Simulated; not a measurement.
**C₇H₁₃NO: one molecule under many settings**

Aim: run C₇H₁₃NO under a spread of inputs, and see what each costs and gives.

Computed with an electronic-structure code, Gaussian basis. Level: the settings change from run to run.

## Step 1: The geometry

The geometry comes from an earlier relaxation with PBE0-D4 in a triple-zeta def2 set; it is a stationary point, not always the lowest conformer.

22 atoms, charge 0, spin multiplicity 1.

Atoms are counted from 1 here; the program's logs count them from 0.

Bond lengths: C1–N2 1.439 Å, C1–H10 1.091 Å, C1–H11 1.091 Å, C1–H12 1.097 Å, N2–C3 1.350 Å, N2–H13 1.007 Å, C3–C4 1.350 Å, C3–H14 1.086 Å, C4–C5 1.451 Å, C4–H15 1.087 Å, C5–O6 1.220 Å, C5–C7 1.527 Å, C7–C8 1.528 Å, C7–C9 1.520 Å, C7–H16 1.095 Å, C8–H17 1.093 Å, C8–H18 1.093 Å, C8–H19 1.093 Å and more. Angles: N2–C1–H10 109.3°, N2–C1–H11 110.1°, N2–C1–H12 112.9°, H10–C1–H11 107.7°, H10–C1–H12 108.2°, H11–C1–H12 108.5°, C1–N2–C3 123.0°, C1–N2–H13 117.1°, C3–N2–H13 116.9°, N2–C3–C4 125.9°, N2–C3–H14 113.6°, C4–C3–H14 120.5°, C3–C4–C5 125.4°, C3–C4–H15 120.0°, C5–C4–H15 114.6°, C4–C5–O6 120.2°, C4–C5–C7 120.3°, O6–C5–C7 119.4° and more.

## Step 2: CAM-B3LYP/def2-mTZVP

Set apart from the defaults: atoms shaken by 0.03 Å, finite nuclei, D4 dispersion.

Input file in.yaml:

```yaml
crystal:
  periodic: [false, false, false]
  atoms:
    - {symbol: C, position_ang: [-2.399842, -2.684338, 0.861569]}
    - {symbol: N, position_ang: [-2.131904, -1.330775, 1.267583]}
    - {symbol: C, position_ang: [-1.160147, -0.602128, 0.630164]}
    - {symbol: C, position_ang: [-0.973674, 0.718712, 0.781507]}
    - {symbol: C, position_ang: [0.082862, 1.508050, 0.089576]}
    - {symbol: O, position_ang: [0.184377, 2.661912, 0.267255]}
    - {symbol: C, position_ang: [1.141723, 0.765594, -0.814408]}
    - {symbol: C, position_ang: [2.368960, 0.405429, 0.099628]}
    - {symbol: C, position_ang: [1.545639, 1.605688, -1.932006]}
    - {symbol: H, position_ang: [-1.570117, -3.213326, 0.472150]}
    - {symbol: H, position_ang: [-2.833046, -3.217987, 1.707257]}
    - {symbol: H, position_ang: [-3.236420, -2.653270, 0.057448]}
    - {symbol: H, position_ang: [-2.789385, -0.808927, 1.848995]}
    - {symbol: H, position_ang: [-0.478894, -1.203848, -0.016436]}
    - {symbol: H, position_ang: [-1.639959, 1.384145, 1.427455]}
    - {symbol: H, position_ang: [0.722672, -0.050365, -1.150579]}
    - {symbol: H, position_ang: [2.784155, 1.262198, 0.572849]}
    - {symbol: H, position_ang: [2.020335, -0.231907, 0.866258]}
    - {symbol: H, position_ang: [3.072427, -0.145557, -0.473445]}
    - {symbol: H, position_ang: [2.006062, 2.639866, -1.525958]}
    - {symbol: H, position_ang: [2.376151, 1.144680, -2.534816]}
    - {symbol: H, position_ang: [0.748072, 1.901727, -2.569219]}
basis:
  gaussian: {orbitals: def2-mTZVP, nuclear_model: gaussian}
hamiltonian: {xc: {name: CAM-B3LYP}, dispersion: d4}
```

The run is started by

```
dft run in.yaml --threads 4 --pin off --events-out ev --progress --plain --max-ram 63488MiB --backend cpu
```

Output:

```text
Functional definition: CAM-B3LYP
  name "CAM-B3LYP"
  cite "Yanai, Tew & Handy, Chem. Phys. Lett. 393, 51 (2004) doi:10.1016/j.cplett.2004.06.011"
  cite "Iikura, Tsuneda, Yanai & Hirao, J. Chem. Phys. 115, 3540 (2001) doi:10.1063/1.1383587"
  cite "Becke, Phys. Rev. A 38, 3098 (1988) doi:10.1103/PhysRevA.38.3098"
  cite "Lee, Yang & Parr, Phys. Rev. B 37, 785 (1988) doi:10.1103/PhysRevB.37.785"
  cite "Vosko, Wilk & Nusair, Can. J. Phys. 58, 1200 (1980) doi:10.1139/p80-159"
  parameter alpha = 0.19
  parameter beta = 0.46
  parameter omega = 0.33/bohr
  parameter ac = 0.81
  # Exact exchange under (alpha + beta erf(omega r))/r, Becke's under what is left of 1/r.
  exchange = (1 - alpha - beta)*b88_x + beta*b88_x_sr(omega) + alpha*exact_x + beta*exact_x_lr(omega)
  correlation = (1 - ac)*vwn5_c + ac*lyp_c
2150 factors; their error is unknown
599 factors; integrals over basis functions are off by at most 1.6e-5 eV
mean field evaluation 1: about -10991.3802 eV, gradient 7.9e1 eV
mean field evaluation 2: about -10992.8214 eV, gradient 7.8e1 eV
mean field evaluation 4: about -11004.4401 eV, gradient 4.5e0 eV
mean field evaluation 8: about -11004.4787 eV, gradient 1.1e-1 eV
mean field evaluation 16: about -11004.3939 eV, gradient 7.0e-4 eV
mean field -11004.39387852 eV, -404.4040159895 hartree, gradient 2.0e-5 eV, S^2 0.000000; 0 other end points of the search recorded, 0 dependent functions left out
reference -11004.39407001 eV, -404.4040230268 hartree; 35, 35 occupied and 180, 180 virtual orbitals, 2150 factors
Total energy: -11004.81974703 eV, -404.4196663687 hartree
```

Wall time 3.6 s (4 threads of AMD EPYC 7R13, shared host); peak memory 0.7 GiB.

## Step 3: r2SCAN0/pcseg-2

Options: high accuracy.

Input file in.yaml:

```yaml
crystal:
  periodic: [false, false, false]
  atoms:
    - {symbol: C, position_ang: [-2.453997, -2.653464, 0.867650]}
    - {symbol: N, position_ang: [-2.097260, -1.314407, 1.254661]}
    - {symbol: C, position_ang: [-1.156664, -0.590354, 0.612549]}
    - {symbol: C, position_ang: [-0.954519, 0.738496, 0.741407]}
    - {symbol: C, position_ang: [0.109151, 1.492645, 0.105611]}
    - {symbol: O, position_ang: [0.208758, 2.693490, 0.294867]}
    - {symbol: C, position_ang: [1.142887, 0.781540, -0.764280]}
    - {symbol: C, position_ang: [2.326946, 0.386024, 0.117094]}
    - {symbol: C, position_ang: [1.583190, 1.679256, -1.908583]}
    - {symbol: H, position_ang: [-1.566741, -3.170403, 0.498279]}
    - {symbol: H, position_ang: [-2.825503, -3.207120, 1.731612]}
    - {symbol: H, position_ang: [-3.218612, -2.682010, 0.081528]}
    - {symbol: H, position_ang: [-2.765773, -0.803401, 1.807719]}
    - {symbol: H, position_ang: [-0.515544, -1.184708, -0.031674]}
    - {symbol: H, position_ang: [-1.607480, 1.328274, 1.379284]}
    - {symbol: H, position_ang: [0.704630, -0.128425, -1.185985]}
    - {symbol: H, position_ang: [2.777873, 1.278169, 0.558214]}
    - {symbol: H, position_ang: [2.023429, -0.275615, 0.931881]}
    - {symbol: H, position_ang: [3.091257, -0.125898, -0.473068]}
    - {symbol: H, position_ang: [1.982676, 2.616310, -1.518937]}
    - {symbol: H, position_ang: [2.355593, 1.186940, -2.504794]}
    - {symbol: H, position_ang: [0.746499, 1.924659, -2.566437]}
basis:
  gaussian: {orbitals: pcseg-2}
hamiltonian: {xc: {name: r2SCAN0}}
accuracy: high
output: {forces: true}
```

The run is started by

```
dft run in.yaml --threads 4 --pin off --events-out ev --progress --plain --max-ram 63488MiB --backend cuda --devices 0, --max-vram 37GiB
```

Output:

```text
Functional definition: r2SCAN0
  name "r2SCAN0"
  cite "Bursch, Neugebauer, Ehlert & Grimme, J. Chem. Phys. 156, 134105 (2022) doi:10.1063/5.0086040"
  cite "Furness, Kaplan, Ning, Perdew & Sun, J. Phys. Chem. Lett. 11, 8208 (2020) doi:10.1021/acs.jpclett.0c02405"
  cite "Furness, Kaplan, Ning, Perdew & Sun, J. Phys. Chem. Lett. 11, 9248 (2020) doi:10.1021/acs.jpclett.0c03077"
  parent r2scan
  parameter a = 0.25
  parameter k0 = 0.174
  parameter k1 = 0.065
  parameter a1 = 4.9479
  exchange = (1 - a)*r2scan_x(k0 = k0, k1 = k1, a1 = a1) + a*exact_x
  correlation = r2scan_c
8576 factors; integrals over basis functions are off by at most 1.0e-7 eV
mean field evaluation 1: about -10988.2525 eV, gradient 8.4e1 eV
mean field evaluation 2: about -10986.8545 eV, gradient 8.7e1 eV
mean field evaluation 4: about -11003.7694 eV, gradient 6.7e0 eV
mean field evaluation 8: about -11004.2477 eV, gradient 4.7e-1 eV
mean field evaluation 16: about -11004.2482 eV, gradient 3.6e-4 eV
mean field -11004.24820004 eV, -404.3986624042 hartree, gradient 7.1e-8 eV, S^2 0.000000; 0 other end points of the search recorded, 0 dependent functions left out
the calculation of the forces begins
reference -11004.24820138 eV, -404.3986624535 hartree; 35, 35 occupied and 417, 417 virtual orbitals, 8576 factors
Total energy: -11004.24820138 eV, -404.3986624535 hartree
Atom 0 at    -2.453997    -2.653464     0.867650 Å, force    -0.029025    -0.168246    -0.044740 eV/Å
Atom 1 at    -2.097260    -1.314407     1.254661 Å, force    -0.085710     0.161394     0.059254 eV/Å
Atom 2 at    -1.156664    -0.590354     0.612549 Å, force     0.052871     0.032687    -0.037387 eV/Å
Atom 3 at    -0.954519     0.738496     0.741407 Å, force    -0.079170    -0.050999     0.049701 eV/Å
Atom 4 at     0.109151     1.492645     0.105611 Å, force     0.015068     0.268437     0.053607 eV/Å
Atom 5 at     0.208758     2.693490     0.294867 Å, force    -0.028042    -0.402591    -0.067065 eV/Å
Atom 6 at     1.142887     0.781540    -0.764280 Å, force    -0.063935    -0.100345    -0.055739 eV/Å
Atom 7 at     2.326946     0.386024     0.117094 Å, force     0.111238    -0.021357     0.080882 eV/Å
Atom 8 at     1.583190     1.679256    -1.908583 Å, force     0.046569     0.094895    -0.089177 eV/Å
Atom 9 at    -1.566741    -3.170403     0.498279 Å, force    -0.167475     0.104482     0.074675 eV/Å
Atom 10 at    -2.825503    -3.207120     1.731612 Å, force     0.074594     0.118174    -0.168772 eV/Å
Atom 11 at    -3.218612    -2.682010     0.081528 Å, force     0.149015     0.015562     0.151851 eV/Å
Atom 12 at    -2.765773    -0.803401     1.807719 Å, force     0.173017    -0.127440    -0.140788 eV/Å
Atom 13 at    -0.515544    -1.184708    -0.031674 Å, force    -0.123044     0.100664     0.128651 eV/Å
Atom 14 at    -1.607480     1.328274     1.379284 Å, force     0.114401    -0.115070    -0.110469 eV/Å
Atom 15 at     0.704630    -0.128425    -1.185985 Å, force     0.076948     0.163666     0.072048 eV/Å
Atom 16 at     2.777873     1.278169     0.558214 Å, force    -0.083494    -0.150194    -0.082845 eV/Å
Atom 17 at     2.023429    -0.275615     0.931881 Å, force     0.048117     0.115427    -0.140789 eV/Å
Atom 18 at     3.091257    -0.125898    -0.473068 Å, force    -0.140098     0.093395     0.098544 eV/Å
Atom 19 at     1.982676     2.616310    -1.518937 Å, force    -0.067719    -0.173291    -0.065774 eV/Å
Atom 20 at     2.355593     1.186940    -2.504794 Å, force    -0.138491     0.081754     0.111224 eV/Å
Atom 21 at     0.746499     1.924659    -2.566437 Å, force     0.144363    -0.041003     0.123106 eV/Å
Dipole moment:    -0.503224    -1.200544     0.067250 e Å
```

It took 14 s on 1 × H100 (card shared with other runs) with 4 threads of AMD EPYC 7R13, shared host; peak host memory 2.1 GiB.

Largest force 0.409 eV/Å, dipole 6.26 D.

## Step 4: BHLYP/pcseg-2

Options: D4 dispersion.

in.yaml: that of step 3 with these lines changed.

```diff
@@ -27,4 +27,2 @@
   gaussian: {orbitals: pcseg-2}
-hamiltonian: {xc: {name: r2SCAN0}}
-accuracy: high
-output: {forces: true}
+hamiltonian: {xc: {name: BHLYP}, dispersion: d4}
```

The command is unchanged.

Output:

```text
Functional definition: BHLYP
  name "BHLYP"
  cite "Becke, J. Chem. Phys. 98, 1372 (1993) doi:10.1063/1.464304"
  cite "Becke, Phys. Rev. A 38, 3098 (1988) doi:10.1103/PhysRevA.38.3098"
  cite "Lee, Yang & Parr, Phys. Rev. B 37, 785 (1988) doi:10.1103/PhysRevB.37.785"
  parameter a = 0.5
  exchange = (1 - a)*b88_x + a*exact_x
  correlation = lyp_c
2308 factors; their error is unknown
mean field evaluation 1: about -10992.6067 eV, gradient 7.5e1 eV
mean field evaluation 2: about -10995.5239 eV, gradient 6.8e1 eV
mean field evaluation 4: about -11005.0899 eV, gradient 4.9e0 eV
mean field evaluation 8: about -11005.1362 eV, gradient 8.9e-2 eV
mean field evaluation 16: about -11005.2239 eV, gradient 3.2e-4 eV
mean field -11005.22392517 eV, -404.4345196413 hartree, gradient 4.0e-5 eV, S^2 0.000000; 0 other end points of the search recorded, 0 dependent functions left out
reference -11005.22419408 eV, -404.4345295234 hartree; 35, 35 occupied and 417, 417 virtual orbitals, 2308 factors
Total energy: -11005.77362599 eV, -404.4547207737 hartree
```

Run time: 2.7 s. Hardware: 1 × H100 (card shared with other runs) with 4 threads of AMD EPYC 7R13, shared host; peak host memory 0.93 GiB.

## Step 5: B3LYP/6-31++G**

Set apart from the defaults: atoms shaken by 0.08 Å, high accuracy, the search for lower states set to light.

Input file in.yaml:

```yaml
crystal:
  periodic: [false, false, false]
  atoms:
    - {symbol: C, position_ang: [-2.443410, -2.680303, 0.948486]}
    - {symbol: N, position_ang: [-2.135980, -1.359426, 1.145563]}
    - {symbol: C, position_ang: [-1.239292, -0.694637, 0.618934]}
    - {symbol: C, position_ang: [-0.973778, 0.835146, 0.760880]}
    - {symbol: C, position_ang: [0.005322, 1.571183, 0.092084]}
    - {symbol: O, position_ang: [0.384775, 2.720117, 0.274723]}
    - {symbol: C, position_ang: [1.149082, 0.840732, -0.756732]}
    - {symbol: C, position_ang: [2.271393, 0.309783, 0.024859]}
    - {symbol: C, position_ang: [1.574015, 1.637286, -1.836666]}
    - {symbol: H, position_ang: [-1.606387, -3.217951, 0.473414]}
    - {symbol: H, position_ang: [-2.866542, -3.169221, 1.748435]}
    - {symbol: H, position_ang: [-3.298436, -2.678286, 0.119474]}
    - {symbol: H, position_ang: [-2.614519, -0.798288, 1.802401]}
    - {symbol: H, position_ang: [-0.530420, -1.214128, -0.098609]}
    - {symbol: H, position_ang: [-1.581061, 1.467190, 1.398581]}
    - {symbol: H, position_ang: [0.632345, 0.017889, -1.360436]}
    - {symbol: H, position_ang: [2.752165, 1.341373, 0.561968]}
    - {symbol: H, position_ang: [2.030367, -0.253225, 0.974498]}
    - {symbol: H, position_ang: [3.193754, -0.219110, -0.466901]}
    - {symbol: H, position_ang: [1.896234, 2.618276, -1.507946]}
    - {symbol: H, position_ang: [2.357994, 1.207251, -2.572004]}
    - {symbol: H, position_ang: [0.754088, 1.989628, -2.505989]}
basis:
  gaussian: {orbitals: "6-31++G**"}
hamiltonian: {xc: {name: B3LYP}}
accuracy: high
scf: {lower_state_search: light}
output: {forces: true}
```

The run is started by

```
dft run in.yaml --threads 4 --pin off --events-out ev --progress --plain --max-ram 63488MiB --backend cpu
```

Output:

```text
Functional definition: B3LYP
  name "B3LYP"
  cite "Stephens, Devlin, Chabalowski & Frisch, J. Phys. Chem. 98, 11623 (1994) doi:10.1021/j100096a001"
  cite "Becke, Phys. Rev. A 38, 3098 (1988) doi:10.1103/PhysRevA.38.3098"
  cite "Lee, Yang & Parr, Phys. Rev. B 37, 785 (1988) doi:10.1103/PhysRevB.37.785"
  cite "Vosko, Wilk & Nusair, Can. J. Phys. 58, 1200 (1980) doi:10.1139/p80-159"
  parameter a0 = 0.2
  parameter ax = 0.72
  parameter ac = 0.81
  exchange = (1 - a0 - ax)*slater_x + ax*b88_x + a0*exact_x
  correlation = (1 - ac)*vwn_rpa_c + ac*lyp_c
5585 factors; integrals over basis functions are off by at most 2.0e-8 eV
mean field evaluation 1: about -10980.5589 eV, gradient 1.0e2 eV
mean field evaluation 2: about -10873.5634 eV, gradient 2.0e2 eV
mean field evaluation 4: about -11005.0223 eV, gradient 1.2e1 eV
mean field evaluation 8: about -11005.4755 eV, gradient 1.1e0 eV
mean field evaluation 16: about -11005.6991 eV, gradient 1.2e-3 eV
mean field -11005.69911687 eV, -404.4519826142 hartree, gradient 1.9e-8 eV, S^2 0.000000; 0 other end points of the search recorded, 0 dependent functions left out
the calculation of the forces begins
reference -11005.69918102 eV, -404.4519849716 hartree; 35, 35 occupied and 214, 214 virtual orbitals, 5585 factors
Total energy: -11005.69918102 eV, -404.4519849716 hartree
Atom 0 at    -2.443410    -2.680303     0.948486 Å, force    -1.816652    -1.431977    -5.062629 eV/Å
Atom 1 at    -2.135980    -1.359426     1.145563 Å, force    -2.667123    -0.280731     3.649452 eV/Å
Atom 2 at    -1.239292    -0.694637     0.618934 Å, force     7.313310     7.966157    -4.487261 eV/Å
Atom 3 at    -0.973778     0.835146     0.760880 Å, force    -2.244695    -4.527945     0.180373 eV/Å
Atom 4 at     0.005322     1.571183     0.092084 Å, force     4.489197    -1.725296    -0.872894 eV/Å
Atom 5 at     0.384775     2.720117     0.274723 Å, force    -1.613769     2.085320     0.956075 eV/Å
Atom 6 at     1.149082     0.840732    -0.756732 Å, force    -3.949256    -4.354400    -0.648233 eV/Å
Atom 7 at     2.271393     0.309783     0.024859 Å, force     3.819486     1.584250     3.939210 eV/Å
Atom 8 at     1.574015     1.637286    -1.836666 Å, force     1.560905     3.534316    -4.870820 eV/Å
Atom 9 at    -1.606387    -3.217951     0.473414 Å, force    -0.177768     0.023045     0.501057 eV/Å
Atom 10 at    -2.866542    -3.169221     1.748435 Å, force    -0.561938    -1.121469     2.215752 eV/Å
Atom 11 at    -3.298436    -2.678286     0.119474 Å, force     1.358496    -0.493297     1.333544 eV/Å
Atom 12 at    -2.614519    -0.798288     1.802401 Å, force    -1.444419     0.145065     1.069603 eV/Å
Atom 13 at    -0.530420    -1.214128    -0.098609 Å, force    -0.926208     0.560678     0.873559 eV/Å
Atom 14 at    -1.581061     1.467190     1.398581 Å, force    -0.473405    -0.368649     0.346622 eV/Å
Atom 15 at     0.632345     0.017889    -1.360436 Å, force     0.345463    -0.087131     1.122115 eV/Å
Atom 16 at     2.752165     1.341373     0.561968 Å, force    -0.784154    -2.513971    -1.418713 eV/Å
Atom 17 at     2.030367    -0.253225     0.974498 Å, force    -0.146196     0.112136    -1.140505 eV/Å
Atom 18 at     3.193754    -0.219110    -0.466901 Å, force    -1.975972     0.960309     0.341628 eV/Å
Atom 19 at     1.896234     2.618276    -1.507946 Å, force     0.861938     0.272203     0.309419 eV/Å
Atom 20 at     2.357994     1.207251    -2.572004 Å, force    -0.977149     0.350479     1.427043 eV/Å
Atom 21 at     0.754088     1.989628    -2.505989 Å, force     0.009911    -0.689090     0.235604 eV/Å
Dipole moment:    -0.948751    -1.596430     0.321351 e Å
```

Run time: 25 s. Hardware: 4 threads of AMD EPYC 7R13, shared host; peak memory 2.4 GiB.

Largest force 11.708 eV/Å, dipole 9.05 D.

## Step 6: BLYP/aug-cc-pVTZ

Options: atoms shaken by 0.08 Å, D3(BJ) dispersion.

Input file in.yaml:

```yaml
crystal:
  periodic: [false, false, false]
  atoms:
    - {symbol: C, position_ang: [-2.436156, -2.510401, 1.034613]}
    - {symbol: N, position_ang: [-2.109980, -1.481013, 1.193470]}
    - {symbol: C, position_ang: [-1.148953, -0.577572, 0.502720]}
    - {symbol: C, position_ang: [-1.045986, 0.772081, 0.668919]}
    - {symbol: C, position_ang: [0.069988, 1.319028, 0.124099]}
    - {symbol: O, position_ang: [0.158185, 2.752312, 0.319043]}
    - {symbol: C, position_ang: [1.146266, 0.770500, -0.816786]}
    - {symbol: C, position_ang: [2.298350, 0.477689, 0.104224]}
    - {symbol: C, position_ang: [1.629214, 1.662982, -1.832631]}
    - {symbol: H, position_ang: [-1.480545, -3.084434, 0.431308]}
    - {symbol: H, position_ang: [-2.778275, -3.218377, 1.726912]}
    - {symbol: H, position_ang: [-3.146275, -2.707415, 0.257016]}
    - {symbol: H, position_ang: [-2.822414, -0.927047, 1.661372]}
    - {symbol: H, position_ang: [-0.427954, -1.123308, -0.018047]}
    - {symbol: H, position_ang: [-1.557007, 1.324377, 1.348985]}
    - {symbol: H, position_ang: [0.749800, -0.181643, -1.236871]}
    - {symbol: H, position_ang: [2.769739, 1.175089, 0.561290]}
    - {symbol: H, position_ang: [1.977306, -0.315214, 0.889441]}
    - {symbol: H, position_ang: [3.133695, -0.117010, -0.468204]}
    - {symbol: H, position_ang: [2.024311, 2.605235, -1.442544]}
    - {symbol: H, position_ang: [2.457991, 1.157396, -2.742543]}
    - {symbol: H, position_ang: [0.581775, 1.921696, -2.633883]}
basis:
  gaussian: {orbitals: aug-cc-pVTZ}
hamiltonian: {xc: {name: BLYP}, dispersion: d3bj}
```

The run is started by

```
dft run in.yaml --threads 4 --pin off --events-out ev --progress --plain --max-ram 63488MiB --backend cuda --devices 0, --max-vram 37GiB
```

Output:

```text
Functional definition: BLYP
  name "BLYP"
  cite "Becke, Phys. Rev. A 38, 3098 (1988) doi:10.1103/PhysRevA.38.3098"
  cite "Lee, Yang & Parr, Phys. Rev. B 37, 785 (1988) doi:10.1103/PhysRevB.37.785"
  parameter beta = 0.0042
  parameter a = 0.04918
  parameter b = 0.132
  parameter c = 0.2533
  parameter d = 0.349
  exchange = b88_x(beta = beta)
  correlation = lyp_c(a = a, b = b, c = c, d = d)
2635 factors; their error is unknown
mean field evaluation 1: about -10958.2723 eV, gradient 1.4e2 eV
mean field evaluation 2: about -10716.2933 eV, gradient 2.9e2 eV
mean field evaluation 4: about -10994.0156 eV, gradient 4.5e1 eV
mean field evaluation 8: about -10998.8322 eV, gradient 2.9e0 eV
mean field evaluation 16: about -10998.7664 eV, gradient 7.9e-2 eV
mean field -10998.76644132 eV, -404.1972114868 hartree, gradient 7.4e-5 eV, S^2 0.000000; 0 other end points of the search recorded, 0 dependent functions left out
reference -10998.76705119 eV, -404.1972338991 hartree; 35, 35 occupied and 678, 678 virtual orbitals, 2635 factors
Total energy: -10999.86063794 eV, -404.2374224709 hartree
```

It took 2.8 s on 1 × H100 (card shared with other runs) with 4 threads of AMD EPYC 7R13, shared host; peak host memory 1.2 GiB.

(Continued in part 2 of 2.)
